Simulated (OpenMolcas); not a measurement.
**Mn³⁺ among point charges: CASSCF and CASPT2 levels and susceptibility**

How does a field of 6 point charges split the states of Mn³⁺, and what χT follows?

Method: state-averaged CASSCF and CASPT2, spin-orbit coupling by RASSI with atomic mean-field integrals. Code: OpenMolcas 26.06.

## 1. The atom as given

- Species: Mn³⁺ (manganese, Z = 25, 22 electrons)
- Basis: ANO-RCC-VDZP [5s4p2d1f], 34 functions
- Scalar Hamiltonian: DKH2, point nucleus
- Inactive shells: 1s 2s 2p 3s 3p
- Active space: 4 electrons in 5 orbitals (3d)
- Some configurations of this space: 3d4
- Orbitals: optimised for each spin and parity, averaged over all roots

Outer shells as boxes (Hund's rule):

3d4
```
3d [↑ ][↑ ][↑ ][↑ ][  ]
```

The ion sits among 6 point charges of -1.5 e arranged as a trigonal antiprism (D3d), 1.88 Å from the ion, with a polar angle of 53.6° against the regular 54.74°.

The work runs as a chain of OpenMolcas steps in one folder; each step below is one input file. Labels, J, g values, rates, χT and fits are worked out afterwards by a script from the matrices that RASSI stores. The input lists half of the charges; inversion (Group=XYZ) makes the rest.

## 2. One- and two-electron integrals

a.inp reads:

```
&GATEWAY
Coord
1

Mn 0.0 0.0 0.0
Basis=ANO-RCC-VDZP
Group=XYZ
NoMove
AngMom=0.0 0.0 0.0
AMFI
XField
3 Angstrom 0
0.000000 1.513996 1.114547 -1.500000
1.311159 -0.756998 1.114547 -1.500000
1.311159 0.756998 -1.114547 -1.500000
&SEWARD
```

Launch:

```
OMP_NUM_THREADS=1 MOLCAS_MEM=1689 MOLCAS_PROJECT=a pymolcas a.inp > a.log
```

Log:

```text
Basis set label: MN.ANO-RCC...5S4P2D1F.

      Electronic valence basis set:
      ------------------
      Associated Effective Charge  25.000000 au
      Associated Actual Charge     25.000000 au
      Nuclear Model: Point charge

      Shell  nPrim  nBasis  Cartesian Spherical Contaminant
         s      21       5        X
         p      15       4        X
         d      10       2                 X
         f       6       1                 X
                  Relativistic Douglas-Kroll-Hess integrals:
                    - DKH order of Hamiltonian: 2
                    - DKH order of Properties : 0
                  Atomic mean-field integrals
```

## 3. Reference wave functions, quintets of even parity, 5 roots

a.inp reads:

```
&RASSCF
FileOrb=start.orb
Symmetry=1
Spin=5
nActEl=4 0 0
Inactive=3 6
Ras2=5 0
CIRoot=5 5 1
SDav=5
CIMx=300
Iter=120 100
PrWF=0.3
OrbListing=Nothing
MaxOrb=0
>>> COPY $Project.JobIph JOB001
```

start.orb holds the contracted functions of the basis, ordered by shell, or the orbitals of the step before.

Log, cut to the lines that bear on the results:

```text
[...]
      Number of active orbitals                  5
[...]
      Spin quantum number                      2.0
[...]
      Active orbitals                            5   0
[...]
      Number of CSFs                             5
      Number of root(s) required                 5
[...]
      Convergence after  8 iterations
[...]
      Natural orbitals and occupation numbers for root  1
      sym 1:   1.000000   0.000000   1.000000   1.000000   1.000000
      Natural orbitals and occupation numbers for root  2
      sym 1:   1.000000   1.000000   1.000000   0.000000   1.000000
      Natural orbitals and occupation numbers for root  3
      sym 1:   1.000000   1.000000  -0.000000   1.000000   1.000000
::    RASSCF root number  1 Total energy:  -1163.01537205
::    RASSCF root number  2 Total energy:  -1163.01537205
::    RASSCF root number  3 Total energy:  -1163.00058373
::    RASSCF root number  4 Total energy:  -1162.99781817
::    RASSCF root number  5 Total energy:  -1162.99781817
```

## 4. Reference wave functions, triplets of even parity, 45 roots

a.inp reads:

```
&RASSCF
FileOrb=start.orb
Symmetry=1
Spin=3
nActEl=4 0 0
Inactive=3 6
Ras2=5 0
CIRoot=45 45 1
SDav=45
CIMx=300
Iter=120 100
PrWF=0.3
OrbListing=Nothing
MaxOrb=0
>>> COPY $Project.JobIph JOB002
```

Log, cut to the lines that bear on the results:

```text
[...]
      Number of active orbitals                  5
[...]
      Spin quantum number                      1.0
[...]
      Active orbitals                            5   0
[...]
      Number of CSFs                            45
      Number of root(s) required                45
[...]
      Convergence after  7 iterations
[...]
      Natural orbitals and occupation numbers for root  1
      sym 1:   1.699936   0.112925   1.002080   0.195348   0.989710
      Natural orbitals and occupation numbers for root  2
      sym 1:   1.699757   0.201392   1.017090   0.107823   0.973938
      Natural orbitals and occupation numbers for root  3
      sym 1:   1.695806   0.157084   0.995013   0.995013   0.157084
::    RASSCF root number  1 Total energy:  -1162.91711487
::    RASSCF root number  2 Total energy:  -1162.91711487
::    RASSCF root number  3 Total energy:  -1162.91603929
[...]
::    RASSCF root number 27 Total energy:  -1162.86542762
::    RASSCF root number 28 Total energy:  -1162.85925473
::    RASSCF root number 29 Total energy:  -1162.85898451
::    RASSCF root number 30 Total energy:  -1162.85898451
```

## 5. CASSCF: singlets of even parity, 50 roots

a.inp reads:

```
&RASSCF
FileOrb=start.orb
Symmetry=1
Spin=1
nActEl=4 0 0
Inactive=3 6
Ras2=5 0
CIRoot=50 50 1
SDav=50
CIMx=300
Iter=120 100
PrWF=0.3
OrbListing=Nothing
MaxOrb=0
>>> COPY $Project.JobIph JOB003
```

Launch:

```
OMP_NUM_THREADS=1 MOLCAS_MEM=1689 MOLCAS_PROJECT=a pymolcas a.inp > a.log
```

Log, cut to the lines that bear on the results:

```text
[...]
      Number of active orbitals                  5
[...]
      Spin quantum number                      0.0
[...]
      Active orbitals                            5   0
[...]
      Number of CSFs                            50
      Number of root(s) required                50
[...]
      Convergence after  7 iterations
[...]
      Natural orbitals and occupation numbers for root  1
      sym 1:   1.546287   0.140093   0.627238   0.140093   1.546288
      Natural orbitals and occupation numbers for root  2
      sym 1:   1.711019   0.125985   1.245669   0.153291   0.764037
      Natural orbitals and occupation numbers for root  3
      sym 1:   0.876821   0.113059   1.755973   0.152249   1.101899
::    RASSCF root number  1 Total energy:  -1162.86407577
::    RASSCF root number  2 Total energy:  -1162.86402918
::    RASSCF root number  3 Total energy:  -1162.86402918
[...]
::    RASSCF root number 27 Total energy:  -1162.78942775
::    RASSCF root number 28 Total energy:  -1162.78693185
::    RASSCF root number 29 Total energy:  -1162.76568231
::    RASSCF root number 30 Total energy:  -1162.76490985
```

## 6. RASSI: spin-orbit coupling between the states

a.inp reads:

```
&RASSI
NrOfJobIphs=3 5 45 50
1 2 3 4 5
1 2 3 4 5 6 7 8 9 10 11 12 13 14 15 16 17 18 19 20 21 22 23 24 25 26 27
28 29 30 31 32 33 34 35 36 37 38 39 40 41 42 43 44 45
1 2 3 4 5 6 7 8 9 10 11 12 13 14 15 16 17 18 19 20 21 22 23 24 25 26 27
28 29 30 31 32 33 34 35 36 37 38 39 40 41 42 43 44 45 46 47 48 49 50
IphNames
JOB001
JOB002
JOB003
EJob
SpinOrbit
DIPRint=1.0
SOCoupling=1000.0
Subsets=2
Property=9
'ANGMOM' 1 'ANGMOM' 2 'ANGMOM' 3 'MLTPL  1' 1 'MLTPL  1' 2 'MLTPL  1' 3
'AMFI' 1 'AMFI' 2 'AMFI' 3
SOProperty=3
'ANGMOM' 1 'ANGMOM' 2 'ANGMOM' 3
```

Log:

```text
SPIN-FREE ENERGIES:
  (Shifted by EMIN (a.u.) =      -1163.0153720519)

 SF State       Relative EMIN(au)   Rel lowest level(eV)    D:o, cm**(-1)      L_eff

     1             0.0000000000        0.0000000000              0.0000         2.0
     2             0.0000000000        0.0000000000              0.0000         2.0
     3             0.0147883254        0.4024108340           3245.6623         2.0
     4             0.0175538862        0.4776655781           3852.6327         2.0
     5             0.0175538862        0.4776655781           3852.6327         2.0
     6             0.0982571776        2.6737140118          21564.9578         4.5
     7             0.0982571776        2.6737140118          21564.9578         4.5
     8             0.0993327634        2.7029821908          21801.0216         4.5
     9             0.1083030284        2.9470755386          23769.7672         5.0
    10             0.1083030284        2.9470755386          23769.7672         5.0
    11             0.1133078923        3.0832648210          24868.2079         3.7
    12             0.1138688344        3.0985288343          24991.3205         3.9
    13             0.1138688344        3.0985288343          24991.3205         3.9
    14             0.1146332660        3.1193300782          25159.0938         4.3
    15             0.1146332660        3.1193300782          25159.0938         4.3
    16             0.1151565722        3.1335699648          25273.9462         4.5
    17             0.1238986833        3.3714549269          27192.6178         3.0
    18             0.1272895009        3.4637237745          27936.8163         4.3
    19             0.1272895009        3.4637237745          27936.8163         4.3
    20             0.1296688680        3.5284696523          28459.0270         4.2
    21             0.1326469022        3.6095060908          29112.6300         3.9
    22             0.1329955248        3.6189925953          29189.1438         3.8
    23             0.1329955248        3.6189925953          29189.1438         3.8
    24             0.1336238656        3.6360906191          29327.0486         3.8
    25             0.1417283926        3.8566260318          31105.7867         4.0
    26             0.1417283926        3.8566260318          31105.7867         4.0
    27             0.1438593360        3.9146119561          31573.4747         3.7
    28             0.1439429413        3.9168869722          31591.8240         3.7
    29             0.1439429413        3.9168869722          31591.8240         3.7
    30             0.1491694645        4.0591079133          32738.9132         3.1
    31             0.1499444359        4.0801959618          32908.9998         3.1
    32             0.1499444359        4.0801959618          32908.9998         3.1
    51             0.1512962786        4.1169814734          33205.6950         5.2
    52             0.1513428761        4.1182494581          33215.9219         5.3
    53             0.1513428761        4.1182494581          33215.9219         5.3
    54             0.1521375656        4.1398740595          33390.3361         5.8
    55             0.1521375656        4.1398740595          33390.3361         5.8
    33             0.1561173177        4.2481686328          34263.7908         3.9
    34             0.1563875464        4.2555219297          34323.0991         3.9
    35             0.1563875464        4.2555219297          34323.0991         3.9
Eigenvalues of complex Hamiltonian:
   -----------------------------------
  (Shifted by EMIN (a.u.) =      -1163.0153720519)

 SO State       Relative EMIN(au)   Rel lowest level(eV)    D:o, cm**(-1)     J-value

     1            -0.0004882716        0.0000000000              0.0000         2.2
     2            -0.0004632478        0.0006809325              5.4921         2.0
     3            -0.0004632478        0.0006809326              5.4921         2.0
     4            -0.0002815833        0.0056242750             45.3628         2.4
     5            -0.0002212327        0.0072664971             58.6083         2.5
     6            -0.0002212327        0.0072664973             58.6083         2.5
     7            -0.0000995153        0.0105785958             85.3221         2.4
     8            -0.0000995153        0.0105785956             85.3221         2.4
     9             0.0000352185        0.0142448894            114.8928         2.0
    10             0.0000507679        0.0146680120            118.3055         2.1
    11             0.0146384681        0.4116195568           3319.9356         2.5
    12             0.0146384681        0.4116195568           3319.9356         2.5
    13             0.0146459371        0.4118227974           3321.5749         2.9
    14             0.0146487857        0.4119003115           3322.2001         2.5
    15             0.0146487857        0.4119003116           3322.2001         2.5
    16             0.0165172372        0.4627434672           3732.2778         1.9
    17             0.0165226447        0.4628906120           3733.4646         1.9
    18             0.0171569503        0.4801509474           3872.6786         2.7
    19             0.0171569503        0.4801509474           3872.6786         2.7
    20             0.0176807365        0.4944038960           3987.6363         2.8
    21             0.0176807365        0.4944038959           3987.6363         2.8
    22             0.0180749089        0.5051298749           4074.1472         2.4
    23             0.0182816451        0.5107554515           4119.5205         2.8
    24             0.0186596432        0.5210413040           4202.4815         1.9
    25             0.0186596432        0.5210413040           4202.4815         1.9
    26             0.0978868852        2.6769243866          21590.8513         3.2
    27             0.0980392048        2.6810692153          21624.2816         3.2
    28             0.0980392048        2.6810692153          21624.2816         3.2
    29             0.0980726065        2.6819781213          21631.6124         3.3
    30             0.0981007109        2.6827428807          21637.7806         3.3
    31             0.0981007109        2.6827428807          21637.7806         3.3
    32             0.0990315623        2.7080726387          21842.0789         4.3
    33             0.0991765367        2.7120175935          21873.8971         4.3
    34             0.0991765367        2.7120175935          21873.8971         4.3
    35             0.1081011405        2.9548684334          23832.6212         4.0
    36             0.1081011405        2.9548684334          23832.6212         4.0
    37             0.1081322204        2.9557141607          23839.4424         4.1
    38             0.1081322204        2.9557141607          23839.4424         4.1
    39             0.1081886049        2.9572484612          23851.8174         4.0
    40             0.1081978227        2.9574992896          23853.8405         4.0
    41             0.1107319412        3.0264561680          24410.0152         3.0
Weights of the five most important spin-orbit-free states for each spin-orbit state.

 SO State  Total energy (au)           Spin-free states, spin, and weights
 -------------------------------------------------------------------------------------------------------
    1        -0.000488       1 2.0  0.4904    2 2.0  0.4904    3 2.0  0.0113    4 2.0  0.0034    5 2.0  0.0034
    2        -0.000463       2 2.0  0.5661    1 2.0  0.4212    3 2.0  0.0078    4 2.0  0.0021    5 2.0  0.0020
    3        -0.000463       1 2.0  0.5661    2 2.0  0.4212    3 2.0  0.0078    5 2.0  0.0021    4 2.0  0.0020
    4        -0.000282       2 2.0  0.4957    1 2.0  0.4957    5 2.0  0.0039    4 2.0  0.0039    7 1.0  0.0001
    5        -0.000221       2 2.0  0.8492    1 2.0  0.1428    4 2.0  0.0030    5 2.0  0.0024    3 2.0  0.0021
    6        -0.000221       1 2.0  0.8492    2 2.0  0.1428    5 2.0  0.0030    4 2.0  0.0024    3 2.0  0.0021
    7        -0.000100       2 2.0  0.5642    1 2.0  0.4283    3 2.0  0.0037    4 2.0  0.0031    7 1.0  0.0001
    8        -0.000100       1 2.0  0.5642    2 2.0  0.4283    3 2.0  0.0037    5 2.0  0.0031    6 1.0  0.0001
    9         0.000035       2 2.0  0.4972    1 2.0  0.4972    4 2.0  0.0023    5 2.0  0.0023    3 2.0  0.0005
   10         0.000051       2 2.0  0.4981    1 2.0  0.4981    4 2.0  0.0016    5 2.0  0.0016   23 1.0  0.0000
   11         0.014638       3 2.0  0.9335    4 2.0  0.0297    5 2.0  0.0297    2 2.0  0.0032    1 2.0  0.0032
   12         0.014638       3 2.0  0.9335    5 2.0  0.0297    4 2.0  0.0297    1 2.0  0.0032    2 2.0  0.0032
```

These steps: 21 s of run time, 1 thread, shared host.

Spin-free states, with their symmetry labels:

```tsv
state	degeneracy	E (cm-1)	free-ion L (%)
5E	2	0	D (100)
5A1	1	3246	D (100)
5E	2	3853	D (100)
3E	2	21565	H (72)
3A2	1	21801	H (73)
3E	2	23770	H (98)
3A2	1	24868	H (49)
3E	2	24991	H (54)
3E	2	25159	H (65)
3A1	1	25274	H (72)
3A2	1	27193	F (100)
3E	2	27937	H (59)
3A2	1	28459	H (57)
3A1	1	29113	G (81)
3E	2	29189	F (60)
3A1	1	29327	F (48)
3E	2	31106	G (93)
3A2	1	31573	G (75)
3E	2	31592	G (70)
3A2	1	32739	F (50)
3E	2	32909	F (42)
1A1	1	33206	I (58)
1E	2	33216	I (63)
1E	2	33390	I (89)
```

With spin-orbit coupling:

```tsv
E (cm-1)	Degeneracy	Label	2S+1	g
0.0	1	A1	5	
5.5	2	E	5	0.00 0.00 6.17
45.4	1	A2	5	
58.6	2	E	5	0.00 0.00 1.01
85.3	2	E	5	0.00 0.00 3.79
114.9	1	A1	5	
118.3	1	A2	5	
3320	2	E	5	0.00 0.00 1.48
3322	1	A1	5	
3322	2	E	5	0.00 0.00 2.38
3732	1	A2	5	
3733	1	A1	5	
3873	2	E	5	0.00 0.00 2.05
3988	2	E	5	0.00 0.00 2.04
4074	1	A2	5	
4120	1	A1	5	
4202	2	E	5	0.00 0.00 10.56
21591	1	A1	3	
21624	2	E	3	0.00 0.00 0.53
21632	1	A2	3	
21638	2	E	3	0.00 0.00 2.81
21842	1	A1	3	
21874	2	E	3	0.00 0.00 3.74
23833	2	E	3	0.00 0.00 4.02
```

The table of states holds 24 of 67 computed; the rest, higher up, is left out. Principal g values are given for doublets only; a zero marks a field direction without first-order Zeeman splitting.

Powder χT (cm³ K/mol): 0.82 at 2 K, 1.54 at 5 K, 1.85 at 10 K, 2.06 at 20 K, 2.37 at 50 K, 2.56 at 100 K, 2.64 at 150 K, 2.68 at 200 K, 2.71 at 250 K, 2.74 at 300 K.

Orbitals of the lowest block (energies include the constant potential of the surroundings):

```tsv
shell	space	energy (hartree)	mean occupation	⟨r²⟩ (bohr²)
1s	inactive	-241.3037	2.000	0.00495
2s	inactive	-28.3751	2.000	0.0910
2p	inactive	-23.7317	6.000	0.0745
3s	inactive	-2.6877	2.000	0.827
3p	inactive	-1.2859	6.000	0.938
3d	RAS2		4.000	1.33
```

[end of part 1 of 2]

Time and hardware: of two timed runs behind this, the shorter took 5.3 s of wall time and the longer 21 s, on one thread (processor not recorded).
